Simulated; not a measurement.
# C: a line through a two-coordinate scan

Aim: follow the energy of C (Fmmm, No. 69; 2 atoms in the cell) along one coordinate, stretch along b over the lengths across it, with the other held at volume per atom = 8.582 Å³.

Computed with an electronic-structure code (DFT PBE+D3(BJ), scalar-relativistic, plane waves, PAW, unless a step's input says otherwise).

39 further runs of the same task are left out: 39 set aside as unsound or not needed.

## Step 1: Starting point

It takes space group Fmmm (No. 69, orthorhombic). Conventional cell: a = 2.466 Å, b = 4.268 Å, c = 6.796 Å, α = 90.00°, β = 90.00°, γ = 90.00°. C (site symmetry m2m) is surrounded by 3 C at 1.42 Å.

Coordinates:

```cif
data_structure
_symmetry_space_group_name_H-M 'Fmmm'
_symmetry_Int_Tables_number 69
_cell_length_a 2.4656
_cell_length_b 4.2682
_cell_length_c 6.7958
_cell_angle_alpha 90.000
_cell_angle_beta 90.000
_cell_angle_gamma 90.000
_cell_volume 71.52
loop_
_atom_site_label
_atom_site_type_symbol
_atom_site_symmetry_multiplicity
_atom_site_Wyckoff_symbol
_atom_site_fract_x
_atom_site_fract_y
_atom_site_fract_z
_atom_site_occupancy
C1 C 8 h 0.50000 0.66670 0.00000 1
```

It is the result of an earlier relaxation at this level (volume 8.94 Å³/atom; gap on the mesh: 0.07 eV).

## Step 2: The scan

The energy is mapped over volume and the cell's shape.

First coordinate, volume per atom: 9 values from 7.509 to 10.370 Å³. Second coordinate, stretch along b over the lengths across it, relative to the relaxed cell: 9 values from 0.834 to 1.200.

Nothing else is relaxed (fractional coordinates fixed). Energies count from the relaxed crystal. Points are written as (first, second).

## Step 3: Point (8.582 Å³, 0.834)

File input.yaml:

```yaml
crystal:
  lattice:
    - [0.0, 1.8647181744, 3.5616293826]
    - [1.2921906106, 0.0, 3.5616293826]
    - [1.2921906106, 1.8647181744, 0.0]
  atoms:
    - { symbol: C, position: [0.1666966007, 0.8333033993, 0.1666966007] }
    - { symbol: C, position: [0.8333033993, 0.1666966007, 0.8333033993] }
basis:
  ecutwfc: 520.0
kpoints:
  mp_grid: { grid: [18, 18, 18] }
hamiltonian:
  xc: pbe
  pseudopotentials: { kind: paw, paw: { folder: soft_1 } }
  dispersion: d3bj
scf:
  occupations: { method: gaussian, width: 0.03 }
output:
  forces: true
  stress: true
  eigenvalues: true
```

On the command line:

```console
> dft run input.yaml --threads 1 --pin off --max-ram 2048MiB --backend cpu --events-out ev --progress --plain --runs-dir out
```

What it wrote, shortened:

```text
Warning: RAYON_NUM_THREADS=1 ignored (pool sized by the plan → 1); use --threads N
[...]
Pseudopotentials: kind: paw
Pseudopotential: C, paw, valence charge 4, recommended cutoff 420 eV (normal), <dir>
Functional definition: PBE
[...]
Crystal: 2 atoms, lattice volume = 17.164 Å³
Basis set: ecut = 520 eV, 451 PW (Γ), exchange–correlation on 60×60×36 points (8 copies of the dense FFT grid, shifted against one another)
Bands: 8, of which v1, the nominal top of the filled ones, is band 4 counted from 1 (3 counted from 0)
Symmetry: 8 space group operations
Space group: Fmmm (ITA 69), of the structure as read, at distance tolerance 2.6e-5 Å
k-points: 865 of 5832
[...]
SCF iter   1: F=—  HF=-502.727681 eV  |F-HF|=—  |Δ(HF+E_count)|=         —  Δρ=1.65e-1  dr2=4.14e0  ethr=3.10e-3  ⟨swp⟩=5.3  Hψ=49863  notcnv=0
[...]
SCF iter   6: F=-500.875434 eV  HF=-500.875434 eV  |F-HF|=1.23e-10  |Δ(HF+E_count)|=   1.22e-6  Δρ=3.33e-6  dr2=2.53e-9  ethr=1.25e-9  ⟨swp⟩=7.1  Hψ=41246  notcnv=0
[...]
SCF converged after 6 iterations
Free energy (F): -500.875434 eV
[...]
E sigma→0 (E₀):  -500.875389 eV
Entropy (-TS):   -0.000089 eV (-0.045 meV/atom)
Fermi energy:    7.585289 eV
[...]
--- Forces (eV/Å), atoms counted from 1 ---
  atom   1  C      0.00000000     5.75539931     0.00000000
  atom   2  C      0.00000000    -5.75539931     0.00000000
[...]
--- Stress (GPa, compression-positive) ---
      -20.666631       0.000000       0.000000
        0.000000     181.837238       0.000000
        0.000000       0.000000      -1.441425
  P = ⅓ Tr σ = 53.2431 GPa (532.431 kbar)
--- Band table (eV; the first three rows and the last of 865) ---
  k-point 0: bands = ["-13.3636", "-0.5118", "4.3868", "4.5367", "10.7418", "14.5989", "16.6555", "20.1188"]
[...]
```

Wall time 3.8 s (1 thread of AMD EPYC 9R45 (Zen 5), shared host); peak memory 0.51 GiB.

Energy on the map's scale: 647 meV/atom.

## Step 4: The run at (8.582 Å³, 0.872)

Edit input.yaml of step 3 so:

```diff
@@ -2,5 +2,5 @@
   lattice:
-    - [0.0, 1.8647181744, 3.5616293826]
-    - [1.2921906106, 0.0, 3.5616293826]
-    - [1.2921906106, 1.8647181744, 0.0]
+    - [0.0, 1.9221406835, 3.5080255019]
+    - [1.2727426491, 0.0, 3.5080255019]
+    - [1.2727426491, 1.9221406835, 0.0]
   atoms:
```

On the command line:

```console
> dft run input.yaml --threads 1 --pin off --max-ram 2048MiB --backend cpu --events-out ev --progress --plain --runs-dir out
```

What it wrote, shortened:

```text
[...]
SCF converged after 7 iterations
Free energy (F): -501.421495 eV
[...]
E sigma→0 (E₀):  -501.421493 eV
Entropy (-TS):   -0.000004 eV (-0.002 meV/atom)
Fermi energy:    7.762988 eV
[...]
--- Forces (eV/Å), atoms counted from 1 ---
  atom   1  C      0.00000000     3.72733311     0.00000000
  atom   2  C     -0.00000000    -3.72733311    -0.00000000
[...]
--- Stress (GPa, compression-positive) ---
      -11.983570       0.000000       0.000000
        0.000000     137.119047      -0.000000
        0.000000      -0.000000      -1.044700
  P = ⅓ Tr σ = 41.3636 GPa (413.636 kbar)
--- Band table (eV; the first three rows and the last of 865) ---
  k-point 0: bands = ["-13.1840", "-0.2676", "4.3822", "4.4553", "10.9003", "14.9234", "16.7153", "19.8986"]
[...]
```

It took 4.5 s on 1 thread of AMD EPYC 9R45 (Zen 5), shared host; peak memory 0.51 GiB.

Energy on the map's scale: 374 meV/atom.

## Step 5: Changing settings: pseudopotentials.kind nc, preconditioner kerker_dos, folder left out

Edit input.yaml of step 4 so:

```diff
@@ -14,3 +14,3 @@
   xc: pbe
-  pseudopotentials: { kind: paw, paw: { folder: soft_1 } }
+  pseudopotentials: { kind: nc }
   dispersion: d3bj
@@ -18,5 +18,6 @@
   occupations: { method: gaussian, width: 0.03 }
+  mixing: { preconditioner: kerker_dos }
 output:
   forces: true
+  eigenvalues: true
   stress: true
-  eigenvalues: true
```

On the command line:

```console
> dft run input.yaml --threads 1 --pin off --max-ram 2048MiB --backend cpu --events-out ev --progress --plain --runs-dir out
```

What it wrote, shortened:

```text
Warning: basis.ecutwfc = 520 eV is below the records' recommended 1115.666836 eV, and the density's cutoff is lower with it unless basis.ecutrho_ratio is high enough to keep the records' density cutoff: compare with a run at a higher cutoff
Warning: RAYON_NUM_THREADS=1 ignored (pool sized by the plan → 1); use --threads N
[...]
Pseudopotentials: kind: nc
Pseudopotential: C, nc, valence charge 4, recommended cutoff 1115.666836 eV (normal), C.nc.paw
[... 1 set-up line as earlier in the session ...]
[...]
Crystal: 2 atoms, lattice volume = 17.164 Å³
Basis set: ecut = 520 eV, 447 PW (Γ), exchange–correlation on 60×60×36 points (8 copies of the dense FFT grid, shifted against one another)
Bands: 8, of which v1, the nominal top of the filled ones, is band 4 counted from 1 (3 counted from 0)
[... 2 set-up lines as earlier in the session ...]
k-points: 865 of 5832
[...]
SCF iter   1: F=—  HF=-327.375319 eV  |F-HF|=—  |Δ(HF+E_count)|=         —  Δρ=1.56e-1  dr2=3.45e0  ethr=3.10e-3  ⟨swp⟩=6.5  Hψ=63156  notcnv=0
[...]
SCF iter   7: F=-325.862388 eV  HF=-325.862388 eV  |F-HF|=3.68e-10  |Δ(HF+E_count)|=   1.92e-8  Δρ=1.85e-6  dr2=3.61e-10  ethr=5.64e-10  ⟨swp⟩=3.4  Hψ=27696  notcnv=0
[...]
SCF converged after 7 iterations
Free energy (F): -325.862388 eV
[...]
E sigma→0 (E₀):  -325.862376 eV
Entropy (-TS):   -0.000024 eV (-0.012 meV/atom)
Fermi energy:    7.933277 eV
[...]
--- Forces (eV/Å), atoms counted from 1 ---
  atom   1  C      0.00000000     3.26685902     0.00000000
  atom   2  C     -0.00000000    -3.26685902    -0.00000000
[...]
--- Stress (GPa, compression-positive) ---
       -0.621353       0.000000      -0.000000
        0.000000     143.070741      -0.000000
       -0.000000      -0.000000      -0.950344
  P = ⅓ Tr σ = 47.1663 GPa (471.663 kbar)
--- Band table (eV; the first three rows and the last of 865) ---
  k-point 0: bands = ["-13.3038", "-0.1438", "4.6559", "4.8098", "10.9211", "15.0764", "16.7936", "20.4117"]
[...]
```

Wall time 4 s (1 thread of AMD EPYC 9R45 (Zen 5), shared host); peak memory 0.41 GiB.

| run | ending | energy change | pressure (GPa) | gap (eV) | force (eV/Å) | cycles | time |
| --- | --- | --- | --- | --- | --- | --- | --- |
| step 4 | converged | - | 41.4 | 0.07 | 3.73 | 7 | 4.5 s |
| variant | converged | not comparable | 47.2 | 0.00 | 3.27 | 7 | 4 s |

Total energies don't compare across a change of potentials; the pressure goes from 41.4 to 47.2 GPa, the gap on the mesh closes (it was 0.07 eV) and the largest force goes from 3.73 to 3.27 eV/Å. The cutoff is far under what these potentials recommend, so these values carry a basis error that can be large.

## Step 6: The run at (8.582 Å³, 0.913)

Edit input.yaml of step 4 so:

```diff
@@ -2,5 +2,5 @@
   lattice:
-    - [0.0, 1.9221406835, 3.5080255019]
-    - [1.2727426491, 0.0, 3.5080255019]
-    - [1.2727426491, 1.9221406835, 0.0]
+    - [0.0, 1.9813228648, 3.455235886]
+    - [1.25359011, 0.0, 3.455235886]
+    - [1.25359011, 1.9813228648, 0.0]
   atoms:
```

On the command line:

```console
> dft run input.yaml --threads 1 --pin off --max-ram 2048MiB --backend cpu --events-out ev --progress --plain --runs-dir out
```

What it wrote, shortened:

```text
Warning: RAYON_NUM_THREADS=1 ignored (pool sized by the plan → 1); use --threads N
[...]
[... 3 set-up lines as earlier in the session ...]
[...]
Crystal: 2 atoms, lattice volume = 17.164 Å³
Basis set: ecut = 520 eV, 463 PW (Γ), exchange–correlation on 60×60×36 points (8 copies of the dense FFT grid, shifted against one another)
Bands: 8, of which v1, the nominal top of the filled ones, is band 4 counted from 1 (3 counted from 0)
[... 2 set-up lines as earlier in the session ...]
k-points: 865 of 5832
[...]
SCF iter   1: F=—  HF=-503.267538 eV  |F-HF|=—  |Δ(HF+E_count)|=         —  Δρ=1.48e-1  dr2=3.32e0  ethr=3.10e-3  ⟨swp⟩=4.9  Hψ=48060  notcnv=0
[...]
SCF iter   6: F=-501.809167 eV  HF=-501.809167 eV  |F-HF|=2.22e-9  |Δ(HF+E_count)|=   1.16e-6  Δρ=6.20e-6  dr2=4.06e-9  ethr=1.25e-9  ⟨swp⟩=7.0  Hψ=39992  notcnv=0
[...]
SCF converged after 6 iterations
Free energy (F): -501.809167 eV
[...]
E sigma→0 (E₀):  -501.809167 eV
Fermi energy:    7.428981 eV
[...]
--- Forces (eV/Å), atoms counted from 1 ---
  atom   1  C      0.00000000     2.05836161     0.00000000
  atom   2  C     -0.00000000    -2.05836161     0.00000000
[...]
--- Stress (GPa, compression-positive) ---
       -2.005210      -0.000000      -0.000000
       -0.000000      94.157805      -0.000000
       -0.000000      -0.000000      -0.659734
  P = ⅓ Tr σ = 30.4976 GPa (304.976 kbar)
--- Band table (eV; the first three rows and the last of 865) ---
  k-point 0: bands = ["-13.0044", "-0.0204", "4.2992", "4.4717", "11.0705", "15.2711", "16.6966", "19.6764"]
[...]
```

Run time: 3.8 s. Hardware: 1 thread of AMD EPYC 9R45 (Zen 5), shared host; peak memory 0.5 GiB.

Energy on the map's scale: 181 meV/atom.

## Step 7: A further run, with the input changed

Edit input.yaml of step 6 so:

```diff
@@ -2,5 +2,5 @@
   lattice:
-    - [0.0, 1.9813228648, 3.455235886]
-    - [1.25359011, 0.0, 3.455235886]
-    - [1.25359011, 1.9813228648, 0.0]
+    - [0.0, 3.74415753, 6.52944944]
+    - [2.36894195, 0.0, 6.52944944]
+    - [2.36894195, 3.74415753, 0.0]
   atoms:
@@ -18,5 +18,6 @@
   occupations: { method: gaussian, width: 0.03 }
+  max_iter: 60
 output:
   forces: true
+  eigenvalues: true
   stress: true
-  eigenvalues: true
```

On the command line:

```console
> dft run input.yaml --threads 1 --pin off --max-ram 2048MiB --backend cpu --events-out ev --progress --plain --runs-dir out
```

What it wrote, shortened:

```text
Warning: RAYON_NUM_THREADS=1 ignored (pool sized by the plan → 1); use --threads N
[...]
[... 3 set-up lines as earlier in the session ...]
[...]
Crystal: 2 atoms, lattice volume = 115.828 Å³
Basis set: ecut = 520 eV, 3097 PW (Γ), exchange–correlation on 120×108×72 points (8 copies of the dense FFT grid, shifted against one another)
Bands: 8, of which v1, the nominal top of the filled ones, is band 4 counted from 1 (3 counted from 0)
[... 1 set-up line as earlier in the session ...]
Space group: Fmmm (ITA 69), of the structure as read, at distance tolerance 4.9e-5 Å
k-points: 865 of 5832
[...]
SCF iter   1: F=—  HF=-488.511634 eV  |F-HF|=—  |Δ(HF+E_count)|=         —  Δρ=1.91e-2  dr2=3.07e-1  ethr=3.10e-3  ⟨swp⟩=5.1  Hψ=43805  notcnv=0
[...]
SCF iter   8: F=-488.446037 eV  HF=-488.446037 eV  |F-HF|=2.82e-9  |Δ(HF+E_count)|=   5.07e-8  Δρ=1.21e-6  dr2=1.30e-9  ethr=7.08e-10  ⟨swp⟩=2.0  Hψ=23473  notcnv=0
[...]
SCF converged after 8 iterations
Free energy (F): -488.446037 eV
[...]
E sigma→0 (E₀):  -488.444936 eV
Entropy (-TS):   -0.002204 eV (-1.102 meV/atom)
Fermi energy:    -4.041441 eV
[...]
--- Forces (eV/Å), atoms counted from 1 ---
  atom   1  C     -0.00000000    -0.80342274     0.00000000
  atom   2  C      0.00000000     0.80342274     0.00000000
[...]
--- Stress (GPa, compression-positive) ---
       -9.179278       0.000000       0.000000
        0.000000     -11.408489      -0.000000
        0.000000      -0.000000      -0.048326
  P = ⅓ Tr σ = -6.8787 GPa (-68.787 kbar)
--- Band table (eV; the first three rows and the last of 865) ---
  k-point 0: bands = ["-13.4212", "-10.3071", "-4.6684", "-4.5578", "-4.5265", "-2.4321", "-2.0181", "-1.5772"]
[...]
```

It took 18 s on 1 thread of AMD EPYC 9R45 (Zen 5), shared host; peak memory 1.4 GiB.

(Part 1 of 2 ends here.)
